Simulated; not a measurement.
The system is Ge2Sb2Te5.

```
Te Sb Ge
1.0
     6.83914   -3.06601    0.00000
     6.83914    3.06601    0.00000
    -6.83098    0.00000    6.84761
Te Sb Ge
5 2 2
Direct
  0.59470 0.59470 0.38643
  0.79529 0.79529 0.19611
  0.00832 0.00832 0.00643
  0.20652 0.20652 0.80980
  0.39996 0.39996 0.59712
  0.90171 0.90171 0.58787
  0.11187 0.11187 0.41735
  0.28429 0.28429 0.18783
  0.49734 0.49734 0.01104
```

The cell comes from a database or a generator and needn't be the stable form of this composition.

- Program: an electronic-structure code
- Task: relaxation of cell and atoms
- Functional: RPBE
- Dispersion: D3(BJ)
- Potentials or basis: built-in PAW
- Cutoff: 420 eV (not typed: the program's choice for these potentials)
- k mesh: 5 × 5 × 4
- Occupations: fermi-dirac, width 0.05 eV
- Spin: no spin polarisation

At the start: volume 31.91 Å³/atom.

Q: How do energy, volume and symmetry change on relaxing?

A: It ends after 25 steps and the volume is 19.42 Å³/atom (-39.1 %); space group Cm (No. 8, to 0.05 Å).

Step by step:
```tsv
step	energy change (eV)	largest force (eV/Å)	volume (Å³)
1	0.0000	1.1488	287.17
2	-1.7044	1.5109	248.55
3	-2.5256	1.7182	217.12
4	-3.1433	0.6297	212.55
5	-3.3793	0.1623	207.69
6	-3.4722	0.3031	199.46
7	-3.6372	0.4511	194.09
8	-3.8621	0.7442	188.22
9	-4.1523	0.5335	186.80
10	-4.2707	0.6900	180.98
11	-4.3723	0.5763	183.64
12	-4.4885	0.2972	181.07
13	-4.5934	0.5136	177.58
14	-4.8014	0.4075	177.78
15	-5.0783	0.7152	176.31
16	-5.3724	1.0630	175.17
17	-5.4977	0.7508	177.45
18	-5.7051	0.3836	173.11
19	-5.7322	0.1453	176.30
20	-5.7440	0.0498	174.65
21	-5.7443	0.0644	174.57
22	-5.7459	0.0094	174.83
23	-5.7356	0.0097	174.83
24	-5.7356	0.0082	174.80
25	-5.7356	0.0082	174.80
```

Final structure:
```
Te Sb Ge
1.0
     7.22570   -2.39641   -0.02827
     7.22570    2.39641   -0.02827
    -7.24539    0.00000    5.07571
Te Sb Ge
5 2 2
Direct
  0.53413 0.53413 0.46609
  0.86645 0.86645 0.13331
  0.88481 0.88481 0.81887
  0.19904 0.19904 0.79977
  0.53371 0.53371 0.81548
  0.84944 0.84944 0.44439
  0.19547 0.19547 0.44805
  0.20718 0.20718 0.13875
  0.52978 0.52978 0.13529
```

Caveat: the volume moved by over 15 %; the plane-wave basis is chosen anew once the cell has moved, so the energies of steps on either side of that aren't comparable; pairwise dispersion overbinds metals, which lowers pressure and volume; the PAW data sets come from PBE, with cores solved anew for the run's functional, which leaves a small shift of forces and pressure.

Run time: the RPBE+D3(BJ) cell relaxation behind this (9 atoms in its input) took 9.5 min on 4 threads of Arm Neoverse V2, with a peak memory of 1.4 GiB. The command was `dft run input.yaml --threads 4 --pin off --max-ram 11264MiB --backend cpu --events-out ev --progress --plain --runs-dir out`. The host was shared, so the time is rough. The program was a development build.
